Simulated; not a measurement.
# ZrSi (triplet): wB97M-V, B2PLYP, RPA-PBE over vertical spin and charge gaps, def2-SVP

Aim: run ZrSi (triplet) with these functionals over vertical spin and charge gaps, and hold them against the top wave-function level at the same points.

The runs use an electronic-structure code, Gaussian basis; def2-SVP, all electrons in the functionals, frozen cores in the correlation of double hybrids and RPA.

The runs, in order: wB97M-V, B2PLYP, RPA-PBE, at charge 0, triplet; charge 0, singlet; charge 0, quintet; charge 1, doublet; charge 1, quartet.

14 further runs of the same task are left out: 10 for a known fault of the program, 4 set aside as unsound or not needed.

### Step 1. The geometry

The geometry is a PBE0/def2-TZVP stationary point (not a proven minimum). No spin-orbit coupling is included. Elements past krypton take def2 core potentials.

2 atoms, charge 0, spin multiplicity 3.

Atoms are counted from 1 here; the program's logs count them from 0.

Bond lengths: Zr1–Si2 2.390 Å.

No dispersion term is added; wB97M-V holds VV10 nonlocal correlation.

The geometry shown and the zero of energy belong to the point charge 0, triplet. The yardstick, RCCSDTQ, and other wave-function levels (R restricted, U unrestricted, valence and pair active spaces) come from earlier runs.

### Step 2. wB97M-V, charge 0, triplet

Contents of in.yaml:

```yaml
crystal:
  periodic: [false, false, false]
  atoms:
    - {symbol: Zr, position_ang: [0.000000, 0.000000, 0.000000]}
    - {symbol: Si, position_ang: [0.000000, 0.000000, 2.390400]}
basis:
  gaussian: {orbitals: def2-SVP}
magnetization: {spin_polarized: true, initial_magnetization: 2}
hamiltonian: {xc: {name: wB97M-V}}
output: {orbitals: {seedname: orbitals}}
```

On the command line:

```bash
dft run in.yaml --threads 1 --pin off --events-out ev --progress --plain --max-ram 2816MiB --backend cpu
```

What it wrote:

```text
Functional definition: wB97M-V
  name "wB97M-V"
  cite "Mardirossian & Head-Gordon, J. Chem. Phys. 144, 214110 (2016) doi:10.1063/1.4952647"
  cite "Becke, J. Chem. Phys. 107, 8554 (1997) doi:10.1063/1.475007"
  cite "Vydrov & Van Voorhis, J. Chem. Phys. 133, 244103 (2010) doi:10.1063/1.3521275"
  # Of w^i u^j: cxij and so on, Table III.
  parameter omega = 0.3/bohr
  parameter cx = 0.15
  parameter cx01 = 1.007
  parameter cx10 = 0.259
  parameter css00 = 0.443
  parameter css04 = -1.437
  parameter css10 = -4.535
  parameter css20 = -3.390
  parameter css43 = 4.278
  parameter cos00 = 1.000
  parameter cos10 = 1.358
  parameter cos20 = 2.924
  parameter cos21 = -8.812
  parameter cos60 = -1.390
  parameter cos61 = 9.142
  parameter b = 6.0
  parameter c = 0.01
  gx(w, u) = 1 - cx + cx01*u + cx10*w
  gss(w, u) = css00 + css04*u^4 + css10*w + css20*w^2 + css43*w^4*u^3
  gos(w, u) = cos00 + cos10*w + (cos20 + cos21*u)*w^2 + (cos60 + cos61*u)*w^6
  exchange = spin_sum(e_x_unif_sr(omega)*gx(b97_w, b97_u_x)) + cx*exact_x_sr(omega) + exact_x_lr(omega)
  correlation = spin_sum(e_c_pw_mod_same_spin*gss(b97_w, b97_u_same))
      + integral(e_c_pw_mod_opposite_spin*gos(b97_w_opposite, b97_u_opposite)) + vv10(b, c)
496 factors; integrals over basis functions are off by at most 9.4e-4 eV
160 factors; integrals over basis functions are off by at most 6.2e-5 eV
mean field evaluation 1: about -9144.6506 eV, gradient 1.5e1 eV
mean field evaluation 2: about -9141.3382 eV, gradient 2.7e1 eV
mean field evaluation 4: about -9146.7840 eV, gradient 1.0e0 eV
mean field evaluation 8: about -9146.8500 eV, gradient 3.1e-1 eV
mean field evaluation 16: about -9146.8896 eV, gradient 3.8e-2 eV
mean field evaluation 32: about -9146.8899 eV, gradient 6.4e-4 eV
mean field evaluation 64: about -9146.7541 eV, gradient 9.8e-1 eV
mean field -9146.88994396 eV, -336.1420054557 hartree, gradient 1.2e-5 eV, S^2 2.065167; 4 other end points of the search recorded, 0 dependent functions left out
reference -9146.88997956 eV, -336.1420067643 hartree; 14, 12 occupied and 35, 37 virtual orbitals, 496 factors
Total energy: -9146.88997956 eV, -336.1420067643 hartree
```

Wall time 21 s (1 thread of AMD EPYC 7R13, shared host); peak memory 0.33 GiB.

From the report: ⟨S²⟩ of the determinant 2.065 (pure triplet: 2.00).

### Step 3. wB97M-V, charge 0, singlet

Contents of in.yaml:

```yaml
crystal:
  periodic: [false, false, false]
  atoms:
    - {symbol: Zr, position_ang: [0.000000, 0.000000, 0.000000]}
    - {symbol: Si, position_ang: [0.000000, 0.000000, 2.390400]}
basis:
  gaussian: {orbitals: def2-SVP}
magnetization: {spin_polarized: true, initial_magnetization: 0}
hamiltonian: {xc: {name: wB97M-V}}
output: {forces: true, orbitals: {seedname: orbitals}}
```

Launched as before.

What it wrote:

```text
Functional definition: wB97M-V
  name "wB97M-V"
  cite "Mardirossian & Head-Gordon, J. Chem. Phys. 144, 214110 (2016) doi:10.1063/1.4952647"
  cite "Becke, J. Chem. Phys. 107, 8554 (1997) doi:10.1063/1.475007"
  cite "Vydrov & Van Voorhis, J. Chem. Phys. 133, 244103 (2010) doi:10.1063/1.3521275"
  # Of w^i u^j: cxij and so on, Table III.
  parameter omega = 0.3/bohr
  parameter cx = 0.15
  parameter cx01 = 1.007
  parameter cx10 = 0.259
  parameter css00 = 0.443
  parameter css04 = -1.437
  parameter css10 = -4.535
  parameter css20 = -3.390
  parameter css43 = 4.278
  parameter cos00 = 1.000
  parameter cos10 = 1.358
  parameter cos20 = 2.924
  parameter cos21 = -8.812
  parameter cos60 = -1.390
  parameter cos61 = 9.142
  parameter b = 6.0
  parameter c = 0.01
  gx(w, u) = 1 - cx + cx01*u + cx10*w
  gss(w, u) = css00 + css04*u^4 + css10*w + css20*w^2 + css43*w^4*u^3
  gos(w, u) = cos00 + cos10*w + (cos20 + cos21*u)*w^2 + (cos60 + cos61*u)*w^6
  exchange = spin_sum(e_x_unif_sr(omega)*gx(b97_w, b97_u_x)) + cx*exact_x_sr(omega) + exact_x_lr(omega)
  correlation = spin_sum(e_c_pw_mod_same_spin*gss(b97_w, b97_u_same))
      + integral(e_c_pw_mod_opposite_spin*gos(b97_w_opposite, b97_u_opposite)) + vv10(b, c)
496 factors; integrals over basis functions are off by at most 9.4e-4 eV
160 factors; integrals over basis functions are off by at most 6.2e-5 eV
mean field evaluation 1: about -9142.8177 eV, gradient 2.1e1 eV
mean field evaluation 2: about -9132.0758 eV, gradient 4.4e1 eV
mean field evaluation 4: about -9146.6487 eV, gradient 1.4e0 eV
mean field evaluation 8: about -9146.7449 eV, gradient 2.5e-1 eV
mean field evaluation 16: about -9146.7486 eV, gradient 2.0e-3 eV
mean field evaluation 32: about -9146.7489 eV, gradient 9.6e-2 eV
mean field evaluation 64: about -9124.3963 eV, gradient 7.2e1 eV
mean field evaluation 96: about -9146.6789 eV, gradient 1.4e-1 eV
mean field evaluation 128: about -9146.6851 eV, gradient 1.8e-4 eV
mean field evaluation 160: about -9145.9900 eV, gradient 2.5e-1 eV
mean field evaluation 192: about -9145.9378 eV, gradient 4.0e0 eV
mean field evaluation 224: about -9146.7754 eV, gradient 3.9e-2 eV
mean field evaluation 256: about -9143.7887 eV, gradient 5.8e0 eV
mean field -9146.77589046 eV, -336.1378140670 hartree, gradient 5.0e-8 eV, S^2 0.560683; 10 other end points of the search recorded, 0 dependent functions left out
the calculation of the forces begins
reference -9146.77592568 eV, -336.1378153614 hartree; 13, 13 occupied and 36, 36 virtual orbitals, 496 factors
Total energy: -9146.77592568 eV, -336.1378153614 hartree
Atom 0 at     0.000000     0.000000     0.000000 Å, force    -0.000000    -0.000000     0.874580 eV/Å
Atom 1 at     0.000000     0.000000     2.390400 Å, force     0.000000     0.000000    -0.874580 eV/Å
Dipole moment:    -0.000000     0.000000    -0.646018 e Å
```

Run time: 1.8 min. Hardware: 1 thread of AMD EPYC 7R13, shared host; peak memory 0.34 GiB.

From the report: ⟨S²⟩ of the determinant 0.561 (pure singlet: 0.00). The determinant is far from a pure spin state, so its energy mixes those of several spin states (harmless only where they are near-degenerate, as at dissociation).

From charge 0, triplet: +0.114 eV.

### Step 4. wB97M-V, charge 0, quintet

Changes to in.yaml since step 3:

```diff
@@ -7,3 +7,3 @@
   gaussian: {orbitals: def2-SVP}
-magnetization: {spin_polarized: true, initial_magnetization: 0}
+magnetization: {spin_polarized: true, initial_magnetization: 4}
 hamiltonian: {xc: {name: wB97M-V}}
```

Launched as before.

What it wrote:

```text
Functional definition: wB97M-V
  name "wB97M-V"
  cite "Mardirossian & Head-Gordon, J. Chem. Phys. 144, 214110 (2016) doi:10.1063/1.4952647"
  cite "Becke, J. Chem. Phys. 107, 8554 (1997) doi:10.1063/1.475007"
  cite "Vydrov & Van Voorhis, J. Chem. Phys. 133, 244103 (2010) doi:10.1063/1.3521275"
  # Of w^i u^j: cxij and so on, Table III.
  parameter omega = 0.3/bohr
  parameter cx = 0.15
  parameter cx01 = 1.007
  parameter cx10 = 0.259
  parameter css00 = 0.443
  parameter css04 = -1.437
  parameter css10 = -4.535
  parameter css20 = -3.390
  parameter css43 = 4.278
  parameter cos00 = 1.000
  parameter cos10 = 1.358
  parameter cos20 = 2.924
  parameter cos21 = -8.812
  parameter cos60 = -1.390
  parameter cos61 = 9.142
  parameter b = 6.0
  parameter c = 0.01
  gx(w, u) = 1 - cx + cx01*u + cx10*w
  gss(w, u) = css00 + css04*u^4 + css10*w + css20*w^2 + css43*w^4*u^3
  gos(w, u) = cos00 + cos10*w + (cos20 + cos21*u)*w^2 + (cos60 + cos61*u)*w^6
  exchange = spin_sum(e_x_unif_sr(omega)*gx(b97_w, b97_u_x)) + cx*exact_x_sr(omega) + exact_x_lr(omega)
  correlation = spin_sum(e_c_pw_mod_same_spin*gss(b97_w, b97_u_same))
      + integral(e_c_pw_mod_opposite_spin*gos(b97_w_opposite, b97_u_opposite)) + vv10(b, c)
496 factors; integrals over basis functions are off by at most 9.4e-4 eV
160 factors; integrals over basis functions are off by at most 6.2e-5 eV
mean field evaluation 1: about -9146.3655 eV, gradient 6.9e0 eV
mean field evaluation 2: about -9146.5732 eV, gradient 5.5e0 eV
mean field evaluation 4: about -9146.8229 eV, gradient 7.7e-1 eV
mean field evaluation 8: about -9146.8662 eV, gradient 8.3e-2 eV
mean field evaluation 16: about -9146.8672 eV, gradient 3.9e-3 eV
mean field evaluation 32: about -9146.5853 eV, gradient 2.0e0 eV
mean field -9146.86715404 eV, -336.1411679418 hartree, gradient 1.4e-5 eV, S^2 6.009626; 2 other end points of the search recorded, 0 dependent functions left out
the calculation of the forces begins
reference -9146.86718964 eV, -336.1411692501 hartree; 15, 11 occupied and 34, 38 virtual orbitals, 496 factors
Total energy: -9146.86718964 eV, -336.1411692501 hartree
Atom 0 at     0.000000     0.000000     0.000000 Å, force    -0.000000    -0.000000    -1.810155 eV/Å
Atom 1 at     0.000000     0.000000     2.390400 Å, force     0.000000     0.000000     1.810155 eV/Å
Dipole moment:    -0.000000     0.000000    -0.748398 e Å
```

Run time: 13 s. Hardware: 1 thread of AMD EPYC 7R13, shared host; peak memory 0.33 GiB.

From the report: ⟨S²⟩ of the determinant 6.010 (pure quintet: 6.00).

From charge 0, triplet: +0.023 eV.

### Step 5. wB97M-V, charge 1, doublet

Changes to in.yaml since step 4:

```diff
@@ -7,3 +7,4 @@
   gaussian: {orbitals: def2-SVP}
-magnetization: {spin_polarized: true, initial_magnetization: 4}
+total_charge: 1
+magnetization: {spin_polarized: true, initial_magnetization: 1}
 hamiltonian: {xc: {name: wB97M-V}}
```

Launched as before.

What it wrote:

```text
Functional definition: wB97M-V
  name "wB97M-V"
  cite "Mardirossian & Head-Gordon, J. Chem. Phys. 144, 214110 (2016) doi:10.1063/1.4952647"
  cite "Becke, J. Chem. Phys. 107, 8554 (1997) doi:10.1063/1.475007"
  cite "Vydrov & Van Voorhis, J. Chem. Phys. 133, 244103 (2010) doi:10.1063/1.3521275"
  # Of w^i u^j: cxij and so on, Table III.
  parameter omega = 0.3/bohr
  parameter cx = 0.15
  parameter cx01 = 1.007
  parameter cx10 = 0.259
  parameter css00 = 0.443
  parameter css04 = -1.437
  parameter css10 = -4.535
  parameter css20 = -3.390
  parameter css43 = 4.278
  parameter cos00 = 1.000
  parameter cos10 = 1.358
  parameter cos20 = 2.924
  parameter cos21 = -8.812
  parameter cos60 = -1.390
  parameter cos61 = 9.142
  parameter b = 6.0
  parameter c = 0.01
  gx(w, u) = 1 - cx + cx01*u + cx10*w
  gss(w, u) = css00 + css04*u^4 + css10*w + css20*w^2 + css43*w^4*u^3
  gos(w, u) = cos00 + cos10*w + (cos20 + cos21*u)*w^2 + (cos60 + cos61*u)*w^6
  exchange = spin_sum(e_x_unif_sr(omega)*gx(b97_w, b97_u_x)) + cx*exact_x_sr(omega) + exact_x_lr(omega)
  correlation = spin_sum(e_c_pw_mod_same_spin*gss(b97_w, b97_u_same))
      + integral(e_c_pw_mod_opposite_spin*gos(b97_w_opposite, b97_u_opposite)) + vv10(b, c)
496 factors; integrals over basis functions are off by at most 9.4e-4 eV
160 factors; integrals over basis functions are off by at most 6.2e-5 eV
mean field evaluation 1: about -9134.8443 eV, gradient 2.5e1 eV
mean field evaluation 2: about -9128.1585 eV, gradient 3.9e1 eV
mean field evaluation 4: about -9140.1558 eV, gradient 1.2e0 eV
mean field evaluation 8: about -9140.2246 eV, gradient 1.7e-1 eV
mean field evaluation 16: about -9140.2305 eV, gradient 2.7e-2 eV
mean field evaluation 32: about -9140.2307 eV, gradient 3.2e-4 eV
mean field evaluation 64: about -9140.4158 eV, gradient 1.4e-5 eV
mean field evaluation 96: about -9140.4158 eV, gradient 1.1e-6 eV
mean field -9140.41582054 eV, -335.9040858085 hartree, gradient 1.1e-6 eV, S^2 0.840338; 4 other end points of the search recorded, 0 dependent functions left out
the calculation of the forces begins
reference -9140.41587753 eV, -335.9040879030 hartree; 13, 12 occupied and 36, 37 virtual orbitals, 496 factors
Total energy: -9140.41587753 eV, -335.9040879030 hartree
Atom 0 at     0.000000     0.000000     0.000000 Å, force    -0.000000    -0.000000     1.891928 eV/Å
Atom 1 at     0.000000     0.000000     2.390400 Å, force     0.000000     0.000000    -1.891928 eV/Å
Dipole moment:    -0.000000     0.000000    -0.785737 e Å
```

It took 57 s on 1 thread of AMD EPYC 7R13, shared host; peak memory 0.33 GiB.

From the report: ⟨S²⟩ of the determinant 0.840 (pure doublet: 0.75).

From charge 0, triplet: +6.474 eV.

### Step 6. wB97M-V, charge 1, quartet

Changes to in.yaml since step 5:

```diff
@@ -8,3 +8,3 @@
 total_charge: 1
-magnetization: {spin_polarized: true, initial_magnetization: 1}
+magnetization: {spin_polarized: true, initial_magnetization: 3}
 hamiltonian: {xc: {name: wB97M-V}}
```

The command is unchanged.

What it wrote:

```text
Functional definition: wB97M-V
  name "wB97M-V"
  cite "Mardirossian & Head-Gordon, J. Chem. Phys. 144, 214110 (2016) doi:10.1063/1.4952647"
  cite "Becke, J. Chem. Phys. 107, 8554 (1997) doi:10.1063/1.475007"
  cite "Vydrov & Van Voorhis, J. Chem. Phys. 133, 244103 (2010) doi:10.1063/1.3521275"
  # Of w^i u^j: cxij and so on, Table III.
  parameter omega = 0.3/bohr
  parameter cx = 0.15
  parameter cx01 = 1.007
  parameter cx10 = 0.259
  parameter css00 = 0.443
  parameter css04 = -1.437
  parameter css10 = -4.535
  parameter css20 = -3.390
  parameter css43 = 4.278
  parameter cos00 = 1.000
  parameter cos10 = 1.358
  parameter cos20 = 2.924
  parameter cos21 = -8.812
  parameter cos60 = -1.390
  parameter cos61 = 9.142
  parameter b = 6.0
  parameter c = 0.01
  gx(w, u) = 1 - cx + cx01*u + cx10*w
  gss(w, u) = css00 + css04*u^4 + css10*w + css20*w^2 + css43*w^4*u^3
  gos(w, u) = cos00 + cos10*w + (cos20 + cos21*u)*w^2 + (cos60 + cos61*u)*w^6
  exchange = spin_sum(e_x_unif_sr(omega)*gx(b97_w, b97_u_x)) + cx*exact_x_sr(omega) + exact_x_lr(omega)
  correlation = spin_sum(e_c_pw_mod_same_spin*gss(b97_w, b97_u_same))
      + integral(e_c_pw_mod_opposite_spin*gos(b97_w_opposite, b97_u_opposite)) + vv10(b, c)
496 factors; integrals over basis functions are off by at most 9.4e-4 eV
160 factors; integrals over basis functions are off by at most 6.2e-5 eV
mean field evaluation 1: about -9137.3564 eV, gradient 1.8e1 eV
mean field evaluation 2: about -9136.6946 eV, gradient 2.2e1 eV
mean field evaluation 4: about -9140.1732 eV, gradient 1.1e0 eV
mean field evaluation 8: about -9140.2340 eV, gradient 1.5e-1 eV
mean field evaluation 16: about -9140.2372 eV, gradient 5.5e-3 eV
mean field evaluation 32: about -9140.4057 eV, gradient 8.8e-3 eV
mean field -9140.40572289 eV, -335.9037147267 hartree, gradient 1.4e-6 eV, S^2 3.782513; 2 other end points of the search recorded, 0 dependent functions left out
the calculation of the forces begins
reference -9140.40577362 eV, -335.9037165910 hartree; 14, 11 occupied and 35, 38 virtual orbitals, 496 factors
Total energy: -9140.40577362 eV, -335.9037165910 hartree
Atom 0 at     0.000000     0.000000     0.000000 Å, force    -0.000000    -0.000000    -2.015328 eV/Å
Atom 1 at     0.000000     0.000000     2.390400 Å, force     0.000000     0.000000     2.015328 eV/Å
Dipole moment:    -0.000000     0.000000    -0.771477 e Å
```

It took 24 s on 1 thread of AMD EPYC 7R13, shared host; peak memory 0.33 GiB.

From the report: ⟨S²⟩ of the determinant 3.783 (pure quartet: 3.75).

From charge 0, triplet: +6.484 eV.

### Step 7. B2PLYP, charge 0, triplet

Contents of in.yaml:

```yaml
crystal:
  periodic: [false, false, false]
  atoms:
    - {symbol: Zr, position_ang: [0.000000, 0.000000, 0.000000]}
    - {symbol: Si, position_ang: [0.000000, 0.000000, 2.390400]}
basis:
  gaussian: {orbitals: def2-SVP}
magnetization: {spin_polarized: true, initial_magnetization: 2}
hamiltonian: {xc: {name: B2PLYP}}
correlation: {electrons: outside_noble_gas}
```

Same command.

What it wrote:

```text
Functional definition: B2PLYP
  name "B2PLYP"
  cite "Grimme, J. Chem. Phys. 124, 034108 (2006) doi:10.1063/1.2148954"
  cite "Becke, Phys. Rev. A 38, 3098 (1988) doi:10.1103/PhysRevA.38.3098"
  cite "Lee, Yang & Parr, Phys. Rev. B 37, 785 (1988) doi:10.1103/PhysRevB.37.785"
  parameter a = 0.53
  parameter c = 0.27
  exchange = (1 - a)*b88_x + a*exact_x
  correlation = (1 - c)*lyp_c + c*(mp2_os + mp2_ss)
496 factors; integrals over basis functions are off by at most 9.4e-4 eV
mean field evaluation 1: about -9137.6519 eV, gradient 1.8e1 eV
mean field evaluation 2: about -9137.6776 eV, gradient 1.8e1 eV
mean field evaluation 4: about -9140.3327 eV, gradient 2.1e0 eV
mean field evaluation 8: about -9140.4029 eV, gradient 5.2e-1 eV
mean field evaluation 16: about -9140.5311 eV, gradient 2.9e-1 eV
mean field evaluation 32: about -9140.5667 eV, gradient 7.6e-2 eV
mean field evaluation 64: about -9123.8638 eV, gradient 8.9e1 eV
mean field evaluation 96: about -9140.5205 eV, gradient 1.1e-1 eV
mean field evaluation 128: about -9140.4949 eV, gradient 1.0e-1 eV
mean field evaluation 160: about -9139.6574 eV, gradient 9.9e-1 eV
mean field evaluation 192: about -9139.7128 eV, gradient 7.4e0 eV
mean field evaluation 224: about -9140.5666 eV, gradient 6.2e-5 eV
mean field evaluation 256: about -9140.5219 eV, gradient 1.3e-2 eV
mean field evaluation 288: about -9140.5664 eV, gradient 3.5e-2 eV
mean field evaluation 320: about -9140.5641 eV, gradient 9.5e-2 eV
mean field evaluation 352: about -9140.5307 eV, gradient 1.8e0 eV
mean field evaluation 384: about -9140.4757 eV, gradient 3.6e-1 eV
mean field evaluation 416: about -9136.4600 eV, gradient 1.2e1 eV
mean field evaluation 448: about -9140.0356 eV, gradient 7.6e-2 eV
mean field evaluation 480: about -9140.4319 eV, gradient 3.3e-1 eV
mean field -9140.56724627 eV, -335.9096506016 hartree, gradient 4.0e-6 eV, S^2 2.666610; 20 other end points of the search recorded, 0 dependent functions left out
9 core orbitals not correlated: weight in the atoms' cores, before any rotation towards them, 0.998 or more for the frozen orbitals, at most 0.001 for the correlated occupied ones
reference -9140.56735728 eV, -335.9096546810 hartree; 5, 3 occupied and 35, 37 virtual orbitals, 496 factors
second order -5.26032516 eV of doubles, -0.00000000 eV of singles
Total energy: -9141.98764507 eV, -335.9618492947 hartree
```

Run time: 51 s. Hardware: 1 thread of AMD EPYC 7R13, shared host.

From the report: ⟨S²⟩ of the determinant 2.667 (pure triplet: 2.00). The determinant is far from a pure spin state, so its energy mixes those of several spin states (harmless only where they are near-degenerate, as at dissociation).

### Step 8. B2PLYP, charge 0, singlet

Changes to in.yaml since step 7:

```diff
@@ -7,3 +7,3 @@
   gaussian: {orbitals: def2-SVP}
-magnetization: {spin_polarized: true, initial_magnetization: 2}
+magnetization: {spin_polarized: true, initial_magnetization: 0}
 hamiltonian: {xc: {name: B2PLYP}}
```

Launched as before.

What it wrote:

```text
Functional definition: B2PLYP
  name "B2PLYP"
  cite "Grimme, J. Chem. Phys. 124, 034108 (2006) doi:10.1063/1.2148954"
  cite "Becke, Phys. Rev. A 38, 3098 (1988) doi:10.1103/PhysRevA.38.3098"
  cite "Lee, Yang & Parr, Phys. Rev. B 37, 785 (1988) doi:10.1103/PhysRevB.37.785"
  parameter a = 0.53
  parameter c = 0.27
  exchange = (1 - a)*b88_x + a*exact_x
  correlation = (1 - c)*lyp_c + c*(mp2_os + mp2_ss)
496 factors; integrals over basis functions are off by at most 9.4e-4 eV
mean field evaluation 1: about -9134.6053 eV, gradient 2.6e1 eV
mean field evaluation 2: about -9134.6284 eV, gradient 2.6e1 eV
mean field evaluation 4: about -9139.9576 eV, gradient 5.0e0 eV
mean field evaluation 8: about -9140.1719 eV, gradient 5.3e-1 eV
mean field evaluation 16: about -9140.1754 eV, gradient 1.9e-4 eV
mean field evaluation 32: about -9140.2178 eV, gradient 4.6e-1 eV
mean field evaluation 64: about -9140.3474 eV, gradient 8.0e-1 eV
mean field evaluation 96: about -9139.4633 eV, gradient 5.8e0 eV
mean field evaluation 128: about -9139.6759 eV, gradient 4.0e-1 eV
mean field evaluation 160: about -9109.8261 eV, gradient 5.7e1 eV
mean field evaluation 192: about -9140.5429 eV, gradient 6.9e-2 eV
mean field evaluation 224: about -9140.5940 eV, gradient 4.4e-2 eV
mean field evaluation 256: about -9140.5552 eV, gradient 6.3e-6 eV
mean field evaluation 288: about -9137.6430 eV, gradient 7.1e0 eV
mean field evaluation 320: about -9140.5699 eV, gradient 1.2e-1 eV
mean field evaluation 352: about -9140.0368 eV, gradient 1.3e0 eV
mean field evaluation 384: about -9140.5936 eV, gradient 2.2e-1 eV
mean field evaluation 416: about -9132.7445 eV, gradient 2.0e1 eV
mean field -9140.59423258 eV, -335.9106423302 hartree, gradient 2.7e-6 eV, S^2 1.793973; 22 other end points of the search recorded, 0 dependent functions left out
9 core orbitals not correlated: weight in the atoms' cores, before any rotation towards them, 0.998 or more for the frozen orbitals, at most 0.001 for the correlated occupied ones
reference -9140.59434448 eV, -335.9106464424 hartree; 4, 4 occupied and 36, 36 virtual orbitals, 496 factors
second order -4.74224303 eV of doubles, -0.00000000 eV of singles
Total energy: -9141.87475010 eV, -335.9577004810 hartree
```

Wall time 50 s (1 thread of AMD EPYC 7R13, shared host).

From the report: ⟨S²⟩ of the determinant 1.794 (pure singlet: 0.00). The determinant is far from a pure spin state, so its energy mixes those of several spin states (harmless only where they are near-degenerate, as at dissociation).

From charge 0, triplet: +0.113 eV.

(Continued in part 2 of 2.)
